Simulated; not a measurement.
**Nb: response to strain**

Aim: deform Nb (equal xx and yy strain of -1 %) and compute stress, forces and field gradients with LAPW, PAW and all-electron datasets made for the crystal.

Method: DFT PBE, scalar-relativistic.

### 1 The structure to begin with

The structure is cubic, space group Fm-3m (No. 225). The conventional cell has a = 4.230 Å, b = 4.230 Å, c = 4.230 Å, α = 90.00°, β = 90.00°, γ = 90.00°. Nb (site symmetry m-3m) is surrounded by 12 Nb at 2.99 Å.

Structure file:

```cif
data_structure
_symmetry_space_group_name_H-M 'P 1'
_symmetry_Int_Tables_number 1
_cell_length_a 2.9911
_cell_length_b 2.9911
_cell_length_c 2.9911
_cell_angle_alpha 60.000
_cell_angle_beta 60.000
_cell_angle_gamma 60.000
_cell_volume 18.92
loop_
_atom_site_label
_atom_site_type_symbol
_atom_site_fract_x
_atom_site_fract_y
_atom_site_fract_z
_atom_site_occupancy
Nb1 Nb 0.00000 0.00000 0.00000 1
```

### 2 After the deformation

Space group Fm-3m before, I4/mmm after.

### 3 LAPW, all electrons

input.yaml

```yaml
crystal:
  lattice:
    - [0.0, 2.09385, 2.115]
    - [2.09385, 0.0, 2.115]
    - [2.09385, 2.09385, 0.0]
  atoms:
    - { symbol: Nb, position: [0.0, 0.0, 0.0] }
kpoints:
  mp_grid: { grid: [13, 13, 13] }
  band_path:
    path:
      - [0.0, 0.0, 0.0]
      - [0.0, 0.5, 0.5]
      - [0.25, 0.75, 0.5]
      - [0.0, 0.5, 0.0]
      - [0.0, 0.0, 0.0]
      - [0.5, 0.5, 0.0]
      - [0.3725125, 0.6274875, 0.0]
      - [-0.3725125, 0.3725125, 0.0]
      - [0.0, 0.0, 0.0]
    npoints: 5
scf:
  occupations: { method: fermi_dirac, width: 0.08 }
hamiltonian:
  xc: pbe
  pseudopotentials: { kind: all_electron, lapw: { basis_error: 0.00025 } }
output:
  forces: true
  stress: true
  eigenvalues: true
```

Run with:

```sh
> dft run input.yaml --threads 1 --pin off --max-ram 3072MiB --backend cpu --events-out ev --progress --plain --runs-dir out
```

Standard output, shortened:

```text
LAPW: plane waves up to 7.876 Å⁻¹, error target 2.5e-4 eV per atom; small_component_spin mean_spin; Nb in spheres of 1.481 Å, 29 of its electrons in bands, Dirac shells []
[...]
Pseudopotentials: kind: all_electron
Pseudopotential: Nb, LAPW, valence charge 29, Koelling and Harmon's equation, gaussian nucleus
Functional definition: PBE
[...]
Crystal: 1 atoms, lattice volume = 18.545 Å³
Basis set: ecut = 236.3360323651057 eV, 169 PW (Γ), exchange–correlation at level 2
Bands: 19, of which v1, the nominal top of the filled ones, is band 15 counted from 1 (14 counted from 0)
Symmetry: 16 space group operations
Space group: I4/mmm (ITA 139), of the structure as read, at distance tolerance 2.6e-5 Å
k-points: 196 of 2197
[...]
SCF iter   1: F=—  HF=-103945.881418 eV  |F-HF|=—  |Δ(HF+E_count)|=         —  Δρ=3.95e-2  dr2=1.82e-1  ethr=6.25e-4  ⟨swp⟩=2.6  Hψ=23041  notcnv=0
[...]
the basis was enlarged: its passes take 799.1 KiB over the memory plan, 1 of 1 planned eigensolver slots
[...]
SCF iter   6: F=-103945.409914 eV  HF=-103945.409914 eV  |F-HF|=9.17e-10  |Δ(HF+E_count)|=   1.98e-7  Δρ=1.60e-6  dr2=2.71e-10  ethr=1.14e-9  ⟨swp⟩=3.0  Hψ=11132  notcnv=0
[...]
NSCF: frozen V_eff on 41 k-points
SCF converged after 6 iterations
Free energy (F): -103945.409914 eV
[...]
E sigma→0 (E₀):  -103945.393489 eV
Entropy (-TS):   -0.032850 eV (-32.850 meV/atom)
Fermi energy:    19.620980 eV
[...]
--- Forces (eV/Å), atoms counted from 1 ---
  atom   1  Nb    -0.00000000    -0.00000000     0.00000000
[...]
--- Stress (GPa, compression-positive) ---
        1.300113       0.000000       0.000000
        0.000000       1.300113       0.000000
        0.000000       0.000000       4.050852
  P = ⅓ Tr σ = 2.2170 GPa (22.170 kbar)
--- Band table (eV; the first three rows and the last of 196) ---
  k-point 0: bands = ["-323.2742", "-323.2742", "-323.2727", "-172.8653", "-172.8625", "-172.8500", "-172.8500", "-172.8498", "-35.1155", "-10.4969", "-10.4948", "-10.4948", "13.4169", "19.6482", "19.7679", "19.7679", "22.2844", "22.4461", "31.4051"]
[...]
```

Run time: 13 s. Hardware: 1 thread of Intel Xeon Platinum 8488C (Sapphire Rapids), shared host; peak memory 0.43 GiB.

Read from it: pressure 2.22 GPa; no gap.

### 4 Frozen-core PAW

input.yaml

```yaml
crystal:
  lattice:
    - [0.0, 2.09385, 2.115]
    - [2.09385, 0.0, 2.115]
    - [2.09385, 2.09385, 0.0]
  atoms:
    - { symbol: Nb, position: [0.0, 0.0, 0.0] }
kpoints:
  mp_grid: { grid: [13, 13, 13] }
scf:
  occupations: { method: fermi_dirac, width: 0.08 }
hamiltonian:
  xc: pbe
  pseudopotentials: { kind: paw }
output:
  forces: true
  stress: true
  eigenvalues: true
  efg: { contact_densities: true }
  write_density: true
  write_potential: true
  elf: true
  volumetric_format: npy
```

Run with:

```sh
> dft run input.yaml --threads 1 --pin off --max-ram 3072MiB --backend cpu --events-out ev --progress --plain --runs-dir out
```

Standard output:

```text
Nb: output.efg is read without spin–orbit coupling, which moves field gradients at and beside such atoms by some per cent and up to a factor of two; PAW files take it under magnetization.noncollinear and magnetization.spin_orbit
Engine: dft
Pseudopotentials: kind: paw
Pseudopotential: Nb, paw, valence charge 13, recommended cutoff 420 eV (normal)
Functional definition: PBE
  parameter kappa = 0.804
  parameter beta = 0.06672455060314922
  exchange = pbe_x(kappa = kappa, mu = beta*pi^2/3)
  correlation = pbe_c(beta = beta)
Crystal: 1 atoms, lattice volume = 18.545 Å³
Basis set: ecut = 420 eV, 339 PW (Γ), exchange–correlation on 40×40×40 points (8 copies of the dense FFT grid, shifted against one another)
Bands: 11, of which v1, the nominal top of the filled ones, is band 7 counted from 1 (6 counted from 0)
Symmetry: 16 space group operations
Space group: I4/mmm (ITA 139), of the structure as read, at distance tolerance 2.6e-5 Å
k-points: 196 of 2197
Non-local potential: Nb, projectors of the file, l = 0: 3, l = 1: 2, l = 2: 2, l = 3: 1
PAW form: soft (Blöchl's): semilocal exchange-correlation on the pseudo side does not see the compensation charge
PAW one-centre angular grid: Nb, 590 points (default); XC on 64 Gauss nodes
Initial density: superposition of atomic densities (neutral atoms: chi_scale 0, normalization atom), corrected by the library's trained network
Initial wavefunctions: pseudopotential atomic-orbital guess
Functional: x = pbe(κ = 0.804, μ = 0.2195149727645171), c = pbe(β = 0.06672455060314922)
SCF iter   1: F=—  HF=-4551.974506 eV  |F-HF|=—  |Δ(HF+E_count)|=         —  Δρ=2.67e-3  dr2=4.37e-4  ethr=1.77e-3  ⟨swp⟩=5.0  Hψ=12666  notcnv=0
preconditioner: auto → none  [metal: Δε(μ)=0.007 eV  Ē_g=7.196 eV  σ=0.080 eV  W_gap=0.02  n_scr=0 (ndim 8)  ℏωp=19.3 eV  f_vac=0.000  D(μ)=1.57/eV (n_scr^D=14)]
SCF iter   2: F=—  HF=-4551.974701 eV  |F-HF|=—  |Δ(HF+E_count)|=   1.95e-4  Δρ=1.41e-3  dr2=1.19e-4  ethr=3.36e-6  ⟨swp⟩=2.5  Hψ=4666  notcnv=0
SCF iter   3: F=—  HF=-4551.974796 eV  |F-HF|=—  |Δ(HF+E_count)|=   9.48e-5  Δρ=2.64e-4  dr2=9.01e-6  ethr=9.17e-7  ⟨swp⟩=2.8  Hψ=3474  notcnv=0
SCF iter   4: F=—  HF=-4551.974789 eV  |F-HF|=—  |Δ(HF+E_count)|=   6.65e-6  Δρ=7.84e-5  dr2=4.26e-7  ethr=6.93e-8  ⟨swp⟩=2.2  Hψ=3120  notcnv=0
iter 5 did not close the SCF: its close was put off for the readings that it lacked (scf_convergence_deferred on its scf_iter line)
SCF iter   5: F=-4551.974789 eV  HF=-4551.974789 eV  |F-HF|=3.06e-9  |Δ(HF+E_count)|=   1.70e-7  Δρ=1.14e-5  dr2=8.18e-9  ethr=3.28e-9  ⟨swp⟩=2.2  Hψ=3439  notcnv=0
SCF iter   6: F=-4551.974789 eV  HF=-4551.974789 eV  |F-HF|=5.46e-12  |Δ(HF+E_count)|=   4.50e-9  Δρ=4.44e-7  dr2=8.78e-12  ethr=6.29e-11  ⟨swp⟩=4.2  Hψ=10485  notcnv=0
SCF 1 converged in 6 iterations: F = -4551.974789 eV  dr2 = 8.78e-12
SCF converged after 6 iterations
Free energy (F): -4551.974789 eV
Harris-Foulkes:  -4551.974789 eV  (|F-HF|=5.46e-12)
Internal energy: -4551.941901 eV  (E = F + TS)
E sigma→0 (E₀):  -4551.958345 eV
Entropy (-TS):   -0.032888 eV (-32.888 meV/atom)
Fermi energy:    17.530103 eV
--- Per-component energies (eV) ---
  E_band       = -75.054302
  E_kinetic    = 394.477162
  E_local      = -710.344121  (includes V_loc(G=0)·N_el)
  E_nonlocal   = 119.621549
  E_hartree    = 220.776373
  E_xc         = -175.445179
  E_vxc        = -212.804202  (∫ρ·V_xc dr)
  E_paw        = -3073.316640  (= ΣΔE_a)
  E_vpaw       = -107.557433  (= ΣTr[D̂ρ^β])
  E_aug_tail   = 0.000007  (compensation charges beyond the density's cutoff)
  E_ewald      = -1327.711052
  E_smearing   = -0.032888  (= −TS)
  E_closure    = 0.000000  (closes the sum)
  Σ components = -4551.974789   (vs F -4551.974789, Δ=0.00e0)
--- Forces (eV/Å), atoms counted from 1 ---
  atom   1  Nb    -0.00000000     0.00000000     0.00000000
  max |Σ_I F_I| component: 1.23e-32 eV/Å
--- Stress (GPa, compression-positive) ---
        1.308870       0.000000       0.000000
        0.000000       1.308870       0.000000
        0.000000      -0.000000       4.063175
  P = ⅓ Tr σ = 2.2270 GPa (22.270 kbar)
--- PAW observables at the nuclei: V_zz in 10²¹ V/m², potentials from the cell's mean, atoms counted from 1 ---
  atom   1  Nb V_zz =    -0.605751   η = 0.0000   by run symmetry: allowed
            electrostatic potential = -6144.298268 V   contact ρ = 540928.343306 e/Å³
--- Band table (eV; the first three rows and the last of 196) ---
  k-point 0: bands = ["-37.2065", "-12.5886", "-12.5866", "-12.5866", "11.3258", "17.5563", "17.6760", "17.6760", "20.1923", "20.3540", "29.3156"]
  k-point 1: bands = ["-37.1950", "-12.6628", "-12.5977", "-12.5954", "11.5478", "17.4543", "17.7077", "17.7778", "20.1072", "20.2596", "29.7587"]
  k-point 2: bands = ["-37.1631", "-12.8689", "-12.6249", "-12.6198", "12.1567", "17.0869", "17.9137", "18.0027", "19.9879", "20.1075", "30.7296"]
  k-point 195: bands = ["-36.9406", "-13.7191", "-13.0470", "-13.0027", "13.5513", "14.2943", "20.3672", "21.9755", "22.7477", "23.6710", "28.4415"]
```

Run time: 3.2 s. Hardware: 1 thread of Intel Xeon Platinum 8488C (Sapphire Rapids), shared host; peak memory 0.42 GiB.

Read from it: pressure 2.23 GPa; no gap; Vzz Nb -0.61 (η = 0.00) (10²¹ V/m²).

The fields are shown in the conventional cell of this run's space group, carried over from its grid by interpolation.

Density in a lattice plane of the grid's cell (edges 2.96 and 4.23 Å, at 0.000 of the third edge), which holds Nb.

Values in e/Å³, 12 rows by 8 columns:
```
5.05 4.18 1.57 0.38 0.25 0.38 1.57 4.18
2.37 1.65 0.64 0.30 0.25 0.30 0.64 1.65
0.49 0.40 0.29 0.25 0.25 0.25 0.29 0.40
0.21 0.21 0.22 0.24 0.25 0.24 0.22 0.21
0.18 0.18 0.20 0.23 0.25 0.23 0.20 0.18
0.17 0.18 0.20 0.23 0.25 0.23 0.20 0.18
0.18 0.18 0.20 0.23 0.25 0.23 0.20 0.18
0.21 0.21 0.22 0.24 0.25 0.24 0.22 0.21
0.49 0.40 0.29 0.25 0.25 0.25 0.29 0.40
2.37 1.65 0.64 0.30 0.25 0.30 0.64 1.65
5.05 4.18 1.57 0.38 0.25 0.38 1.57 4.18
4.30 4.96 2.20 0.44 0.25 0.44 2.20 4.96
```
Columns run along the first of these edges and rows up along the second, over one cell in 8 and 12 even steps from the bottom left corner. Atoms in the plane (fractional): Nb at (0.00, 0.00).

ELF in the same plane.

Ten even steps from '0' (0.06) to '9' (0.76):
```
3699852232258996
8999642343246999
9986433464334689
6543234676432345
2222246787642222
1123456777654321
3344555565555443
5555544444445555
6665443333344566
7665433222334566
6665443333344566
5555544444445555
3344555565555443
1123456777654321
2222246787642222
6543234676432345
9986433464334689
8999642343246999
3699852232258996
0379852222258973
```
Columns run along the first of these edges and rows up along the second, over one cell in 16 and 20 even steps from the bottom left corner. Atoms in the plane (fractional): Nb at (0.00, 0.00).

Both are smooth fields of the valence electrons: close to the nuclei they are not physical.

Maxima of ELF outside the ion cores: 0.62 between the atoms, 1.8 Å from Nb.

### 5 All-electron PAW on datasets made for the crystal

input.yaml: that of step 4 with these lines changed.

```diff
@@ -13,3 +13,3 @@
   xc: pbe
-  pseudopotentials: { kind: paw }
+  pseudopotentials: { kind: all_electron, datasets: crystal }
 output:
@@ -19,5 +19 @@
   efg: { contact_densities: true }
-  write_density: true
-  write_potential: true
-  elf: true
-  volumetric_format: npy
```

Run with:

```sh
> dft run input.yaml --threads 1 --pin off --max-ram 3072MiB --backend cpu --events-out ev --progress --plain --runs-dir out
```

Standard output, shortened:

```text
[...]
Nb: output.efg is read without spin–orbit coupling, which moves field gradients at and beside such atoms by some per cent and up to a factor of two; PAW files take it under magnetization.noncollinear and magnetization.spin_orbit
[...]
Pseudopotentials: kind: all_electron
Pseudopotential: Nb, paw, valence charge 13, recommended cutoff 240 eV (normal), Koelling and Harmon's equation, gaussian nucleus
Functional definition: PBE
[...]
Crystal: 1 atoms, lattice volume = 18.545 Å³
Basis set: ecut = 240 eV, 169 PW (Γ), exchange–correlation on 32×32×30 points (8 copies of the dense FFT grid, shifted against one another)
Bands: 11, of which v1, the nominal top of the filled ones, is band 7 counted from 1 (6 counted from 0)
Symmetry: 16 space group operations
Space group: I4/mmm (ITA 139), of the structure as read, at distance tolerance 2.6e-5 Å
k-points: 196 of 2197
[...]
In the spheres:  the bands' charges fall short by 5.1e-7 e at most (sound up to 1e-3)
Fermi energy:    19.621039 eV
[...]
  The terms above E_closure are by the made datasets' own strengths, without shells solved beside the bands.
--- Forces (eV/Å), atoms counted from 1 ---
  atom   1  Nb    -0.00000000     0.00000000    -0.00000000
[...]
--- Stress (GPa, compression-positive) ---
        1.303795       0.000000       0.000000
        0.000000       1.303795      -0.000000
        0.000000       0.000000       4.053834
  P = ⅓ Tr σ = 2.2205 GPa (22.205 kbar)
--- PAW observables at the nuclei: V_zz in 10²¹ V/m², potentials from the cell's mean, atoms counted from 1 ---
  atom   1  Nb V_zz =    -0.611370   η = 0.0000   by run symmetry: allowed
            electrostatic potential = -6144.366463 V   contact ρ = 540988.375939 e/Å³
--- Band table (eV; the first three rows and the last of 196) ---
  k-point 0: bands = ["-35.1154", "-10.4968", "-10.4947", "-10.4947", "13.4170", "19.6483", "19.7681", "19.7681", "22.2845"]
[...]
```

Run time: 5.6 s. Hardware: 1 thread of Intel Xeon Platinum 8488C (Sapphire Rapids), shared host; peak memory 0.39 GiB.

Result: pressure 2.22 GPa; no gap; Vzz Nb -0.61 (η = 0.00) (10²¹ V/m²).

### 6 Side by side

Stress (GPa, compression positive):

```
          method    xx    yy    zz    yz    xz    xy
            LAPW  1.30  1.30  4.05  0.00  0.00  0.00
             PAW  1.31  1.31  4.06  0.00  0.00  0.00
crystal datasets  1.30  1.30  4.05  0.00  0.00  0.00
```

| method | pressure (GPa) | Vzz Nb (10²¹ V/m²) | SCF cycles, all passes |
| --- | --- | --- | --- |
| LAPW | 2.22 | – | 6 |
| PAW | 2.23 | -0.61 | 6 |
| crystal datasets | 2.22 | -0.61 | 7 |

### 7 Results

| quantity | value |
| --- | --- |
| pressure | LAPW 2.22, PAW 2.23, crystal datasets 2.22 GPa |
| largest shear or deviatoric stress (LAPW) | 1.83 GPa |

The largest part of the stress beyond the pressure is 1.83 GPa in size, in the zz component. No run of the undeformed cell stands beside it, so the pressure holds what the given cell had before the change. PAW: stress within 0.01 GPa of LAPW. Crystal datasets: stress within 0.01 GPa of LAPW.
